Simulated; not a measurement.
# SiNi: further runs on the relaxed cell, part 4 of 4

The task, for SiNi: relax it again with other functionals.

DFT PBE, scalar-relativistic, plane waves, PAW. The steps go on from the part before. Steps at another level of theory say so in their titles or inputs.

### Step 6. A look at that input

The program finished normally, with warnings (band overlap at count, metallic iterate). That alone doesn't make the input a sound one.

Look at the input: scf.occupations.method is fixed; scf.occupations.width is missing. The risk: fixed occupations where they can't hold. The run converged, but that does not make its result sound.

The way back: set scf.occupations.method to gaussian and scf.occupations.width to 0.1.

```
    run     ending         energy change  pressure (GPa)  gap (eV)  force (eV/Å)  cycles     time
 step 4  converged                     0             0.0      0.00          0.00       -  2.8 min
altered  converged  +37.6 meV/atom (σ→0)             0.0      0.00          0.04       8     26 s
```

Changing the smearing moves the energy by +37.6 meV/atom (σ→0 values), and the largest force goes from 0.00 to 0.04 eV/Å.

### Step 7. One structure, several functionals

Lengths are those of the vectors of the cell that was run.

```
functional  a (Å)  b (Å)  c (Å)  volume (Å³/atom)  against the listed cell  gap on the mesh (eV)
       PBE  3.055  3.258  4.709             11.72                   +0.7 %                  0.00
    PBEsol  2.994  3.235  4.673             11.31                   -2.8 %                  0.00
PBE+D3(BJ)  2.977  3.237  4.677             11.27                   -3.1 %                  0.00
```

### Step 8. What came out

This closing draws on all 4 parts.

```
                                                                                                         quantity                                        value
step 3, run with occupations.method fermi_dirac, occupations.width 0.001, lower_state_search off (against step 2)                                 0.0 meV/atom
                                       step 5, run with occupations.method fixed, width left out (against step 4)  converged, 8 SCF cycles; not a sound result
```

In words: The volumes rise in the order PBE+D3(BJ), PBEsol, PBE, over 4.0 %. PBE comes nearest to the reported cell (+0.7 %). The final runs have no spin polarisation, so no magnetic state was tried and one may lie lower.

Time and hardware: 5 of the runs behind this (inputs of 4 atoms) took 26 s to 2.8 min of wall time each (median 2.1 min), on one thread of Arm Neoverse V2. Among them: PBE cell relaxation, 2.1 min; PBEsol cell relaxation, 2.8 min; PBE+D3(BJ) cell relaxation, 2.8 min. Launch command: `dft run input.yaml --threads 1 --pin off --max-ram 2560MiB --backend cpu --events-out ev --progress --plain --runs-dir out`. This isn't a like-for-like benchmark. The hosts were shared with other jobs. The program was a development build.
